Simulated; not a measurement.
# Cu: stress in a strained cell

Aim: deform Cu (equal xx and yy strain of -3 %) and compute stress, forces and field gradients with LAPW, PAW and all-electron datasets made for the crystal.

Computed with an electronic-structure code (DFT PBE, scalar-relativistic, unless a step's input says otherwise).

**1. The system as given**

Symmetry: Fm-3m, No. 225, cubic system. Conventional cell: a = 3.615 Å, b = 3.615 Å, c = 3.615 Å, α = 90.00°, β = 90.00°, γ = 90.00°. Cu (site symmetry m-3m) has 12 Cu at 2.56 Å as nearest neighbours.

As a file:

```cif
data_structure
_symmetry_space_group_name_H-M 'Fm-3m'
_symmetry_Int_Tables_number 225
_cell_length_a 3.6150
_cell_length_b 3.6150
_cell_length_c 3.6150
_cell_angle_alpha 90.000
_cell_angle_beta 90.000
_cell_angle_gamma 90.000
_cell_volume 47.24
loop_
_atom_site_label
_atom_site_type_symbol
_atom_site_symmetry_multiplicity
_atom_site_Wyckoff_symbol
_atom_site_fract_x
_atom_site_fract_y
_atom_site_fract_z
_atom_site_occupancy
Cu1 Cu 4 a 0.00000 0.00000 0.00000 1
```

The file gives the conventional cell by its symmetry; the runs use the cell typed in the input.

**2. After the deformation**

Space group Fm-3m before, I4/mmm after.

**3. Full-potential LAPW**

Input file input.yaml:

```yaml
crystal:
  lattice:
    - [0.0, 1.753275, 1.8075]
    - [1.753275, 0.0, 1.8075]
    - [1.753275, 1.753275, 0.0]
  atoms:
    - { symbol: Cu, position: [0.0, 0.0, 0.0] }
kpoints:
  mp_grid: { grid: [19, 19, 19] }
  band_path:
    path:
      - [0.0, 0.0, 0.0]
      - [0.0, 0.5, 0.5]
      - [0.25, 0.75, 0.5]
      - [0.0, 0.5, 0.0]
      - [0.0, 0.0, 0.0]
      - [0.5, 0.5, 0.0]
      - [0.3676125, 0.6323875, 0.0]
      - [-0.3676125, 0.3676125, 0.0]
      - [0.0, 0.0, 0.0]
    npoints: 5
scf:
  occupations: { method: fermi_dirac, width: 0.08 }
hamiltonian:
  xc: pbe
  pseudopotentials: { kind: all_electron, lapw: { basis_error: 0.00025 } }
output:
  forces: true
  stress: true
  eigenvalues: true
```

On the command line:

```console
$ dft run input.yaml --threads 1 --pin off --max-ram 3072MiB --backend cpu --events-out ev --progress --plain --runs-dir out
```

Standard output, cut to the lines that bear on the results:

```text
LAPW: plane waves up to 9.792 Å⁻¹, error target 2.5e-4 eV per atom; small_component_spin mean_spin; Cu in spheres of 1.240 Å, 19 of its electrons in bands, Dirac shells []
[...]
Pseudopotentials: kind: all_electron
Pseudopotential: Cu, LAPW, valence charge 19, Koelling and Harmon's equation, gaussian nucleus
Functional definition: PBE
[...]
Crystal: 1 atoms, lattice volume = 11.112 Å³
Basis set: ecut = 365.3201874596458 eV, 169 PW (Γ), exchange–correlation at level 2
Bands: 14, of which v1, the nominal top of the filled ones, is band 10 counted from 1 (9 counted from 0)
Symmetry: 16 space group operations
Space group: I4/mmm (ITA 139), of the structure as read, at distance tolerance 2.2e-5 Å
k-points: 550 of 6859
[...]
SCF iter   1: F=—  HF=-45035.165824 eV  |F-HF|=—  |Δ(HF+E_count)|=         —  Δρ=5.16e-2  dr2=1.36e-1  ethr=7.14e-4  ⟨swp⟩=2.6  Hψ=54795  notcnv=0
[...]
SCF iter   7: F=-45034.263331 eV  HF=-45034.263331 eV  |F-HF|=8.37e-9  |Δ(HF+E_count)|=   3.03e-8  Δρ=2.19e-6  dr2=3.80e-10  ethr=1.18e-10  ⟨swp⟩=3.0  Hψ=22533  notcnv=0
[...]
NSCF: frozen V_eff on 41 k-points
SCF converged after 7 iterations
Free energy (F): -45034.263331 eV
[...]
E sigma→0 (E₀):  -45034.259988 eV
Entropy (-TS):   -0.006686 eV (-6.686 meV/atom)
Fermi energy:    18.009602 eV
[...]
--- Forces (eV/Å), atoms counted from 1 ---
  atom   1  Cu    -0.00000000    -0.00000000     0.00000000
[...]
--- Stress (GPa, compression-positive) ---
       13.077036      -0.000000       0.000000
       -0.000000      13.077036       0.000000
        0.000000       0.000000      10.877684
  P = ⅓ Tr σ = 12.3439 GPa (123.439 kbar)
--- Band table (eV; the first three rows and the last of 550) ---
  k-point 0: bands = ["-94.7840", "-52.0824", "-52.0807", "-52.0807", "8.0661", "14.6429", "14.8092", "14.8092", "15.5807", "15.7479", "41.0600", "44.0284", "44.2012", "44.2012"]
[...]
```

It took 37 s on 1 thread of Intel Xeon Platinum 8488C (Sapphire Rapids), shared host; peak memory 0.74 GiB.

Result: pressure 12.34 GPa; no gap.

**4. PAW on the default files**

Input file input.yaml:

```yaml
crystal:
  lattice:
    - [0.0, 1.753275, 1.8075]
    - [1.753275, 0.0, 1.8075]
    - [1.753275, 1.753275, 0.0]
  atoms:
    - { symbol: Cu, position: [0.0, 0.0, 0.0] }
kpoints:
  mp_grid: { grid: [19, 19, 19] }
scf:
  occupations: { method: fermi_dirac, width: 0.08 }
hamiltonian:
  xc: pbe
  pseudopotentials: { kind: paw }
output:
  forces: true
  stress: true
  eigenvalues: true
  efg: { contact_densities: true }
```

On the command line:

```console
$ dft run input.yaml --threads 1 --pin off --max-ram 3072MiB --backend cpu --events-out ev --progress --plain --runs-dir out
```

Standard output, cut to the lines that bear on the results:

```text
[...]
Pseudopotentials: kind: paw
Pseudopotential: Cu, paw, valence charge 19, recommended cutoff 420 eV (normal)
Functional definition: PBE
[...]
Crystal: 1 atoms, lattice volume = 11.112 Å³
Basis set: ecut = 420 eV, 199 PW (Γ), exchange–correlation on 36×36×36 points (8 copies of the dense FFT grid, shifted against one another)
Bands: 14, of which v1, the nominal top of the filled ones, is band 10 counted from 1 (9 counted from 0)
Symmetry: 16 space group operations
Space group: I4/mmm (ITA 139), of the structure as read, at distance tolerance 2.2e-5 Å
k-points: 550 of 6859
[...]
SCF iter   1: F=—  HF=-6625.144869 eV  |F-HF|=—  |Δ(HF+E_count)|=         —  Δρ=1.00e-3  dr2=4.43e-5  ethr=1.77e-3  ⟨swp⟩=5.5  Hψ=38881  notcnv=0
[...]
SCF iter   6: F=-6625.144987 eV  HF=-6625.144987 eV  |F-HF|=0.00e0  |Δ(HF+E_count)|=  5.11e-10  Δρ=2.15e-7  dr2=1.58e-12  ethr=1.65e-12  ⟨swp⟩=1.7  Hψ=24089  notcnv=0
[...]
SCF converged after 6 iterations
Free energy (F): -6625.144987 eV
[...]
E sigma→0 (E₀):  -6625.141647 eV
Entropy (-TS):   -0.006681 eV (-6.681 meV/atom)
Fermi energy:    18.182198 eV
[...]
--- Forces (eV/Å), atoms counted from 1 ---
  atom   1  Cu    -0.00000000    -0.00000000    -0.00000000
[...]
--- Stress (GPa, compression-positive) ---
       13.101320      -0.000000       0.000000
       -0.000000      13.101320       0.000000
        0.000000       0.000000      10.911521
  P = ⅓ Tr σ = 12.3714 GPa (123.714 kbar)
--- PAW observables at the nuclei: V_zz in 10²¹ V/m², potentials from the cell's mean, atoms counted from 1 ---
  atom   1  Cu V_zz =    +0.009471   η = 0.0000   by run symmetry: allowed
            electrostatic potential = -3763.072563 V   contact ρ = 147564.138034 e/Å³
--- Band table (eV; the first three rows and the last of 550) ---
  k-point 0: bands = ["-94.6141", "-51.9102", "-51.9087", "-51.9087", "8.2340", "14.8125", "14.9788", "14.9788", "15.7509", "15.9181", "41.2389", "44.1013", "44.2559", "44.2559"]
[...]
```

Wall time 4.5 s (1 thread of Intel Xeon Platinum 8488C (Sapphire Rapids), shared host); peak memory 0.44 GiB.

Result: pressure 12.37 GPa; no gap.

**5. All-electron PAW on datasets made for the crystal**

Changes to input.yaml since step 4:

```diff
@@ -13,3 +13,3 @@
   xc: pbe
-  pseudopotentials: { kind: paw }
+  pseudopotentials: { kind: all_electron, datasets: crystal }
 output:
```

On the command line:

```console
$ dft run input.yaml --threads 1 --pin off --max-ram 3072MiB --backend cpu --events-out ev --progress --plain --runs-dir out
```

Standard output, cut to the lines that bear on the results:

```text
[...]
Pseudopotentials: kind: all_electron
Pseudopotential: Cu, paw, valence charge 11, recommended cutoff 320 eV (normal), Koelling and Harmon's equation, gaussian nucleus
Functional definition: PBE
[...]
Crystal: 1 atoms, lattice volume = 11.112 Å³
Basis set: ecut = 320 eV, 145 PW (Γ), exchange–correlation on 30×30×30 points (8 copies of the dense FFT grid, shifted against one another)
Bands: 10, of which v1, the nominal top of the filled ones, is band 6 counted from 1 (5 counted from 0)
Symmetry: 16 space group operations
Space group: I4/mmm (ITA 139), of the structure as read, at distance tolerance 2.2e-5 Å
k-points: 550 of 6859
[...]
SCF iter   1: F=—  HF=-45035.179876 eV  |F-HF|=—  |Δ(HF+E_count)|=         —  Δρ=2.03e-1  dr2=3.45e0  ethr=3.11e-2  ⟨swp⟩=2.0  Hψ=31903  notcnv=0
[...]
In the spheres:  the bands' charges fall short by 4.5e-8 e at most (sound up to 1e-3)
Fermi energy:    18.009734 eV
[...]
  The terms above E_closure are by the made datasets' own strengths, without shells solved beside the bands.
--- Forces (eV/Å), atoms counted from 1 ---
  atom   1  Cu     0.00000000     0.00000000     0.00000000
[...]
--- Stress (GPa, compression-positive) ---
       13.087270      -0.000000       0.000000
       -0.000000      13.087270       0.000000
        0.000000       0.000000      10.884994
  P = ⅓ Tr σ = 12.3532 GPa (123.532 kbar)
--- PAW observables at the nuclei: V_zz in 10²¹ V/m², potentials from the cell's mean, atoms counted from 1 ---
  atom   1  Cu V_zz =    +0.007314   η = 0.0000   by run symmetry: allowed
            electrostatic potential = -3762.944214 V   contact ρ = 147635.876691 e/Å³
--- Band table (eV; the first three rows and the last of 550) ---
  k-point 0: bands = ["8.0662", "14.6431", "14.8094", "14.8094", "15.5808", "15.7480", "41.0599", "44.0284"]
[...]
```

Run time: 18 s. Hardware: 1 thread of Intel Xeon Platinum 8488C (Sapphire Rapids), shared host; peak memory 0.56 GiB.

This run gives: pressure 12.35 GPa; no gap.

**6. Stress and forces compared**

Stress (GPa, compression positive):

```csv
method,xx,yy,zz,yz,xz,xy
LAPW,13.08,13.08,10.88,0.00,0.00,0.00
PAW,13.10,13.10,10.91,0.00,0.00,0.00
crystal datasets,13.09,13.09,10.88,0.00,0.00,0.00
```

```
          method  pressure (GPa)  Vzz Cu (10²¹ V/m²)  SCF cycles, all passes
            LAPW           12.34                   –                       7
             PAW           12.37                0.01                       6
crystal datasets           12.35                0.01                       8
```

**7. Results**

```
                                 quantity                                              value
                                 pressure  LAPW 12.34, PAW 12.37, crystal datasets 12.35 GPa
largest shear or deviatoric stress (LAPW)                                           1.47 GPa
```

The largest part of the stress beyond the pressure is 1.47 GPa in size, in the zz component. No run of the undeformed cell stands beside it, so the pressure holds what the given cell had before the change. PAW: stress within 0.03 GPa of LAPW. Crystal datasets: stress within 0.01 GPa of LAPW.
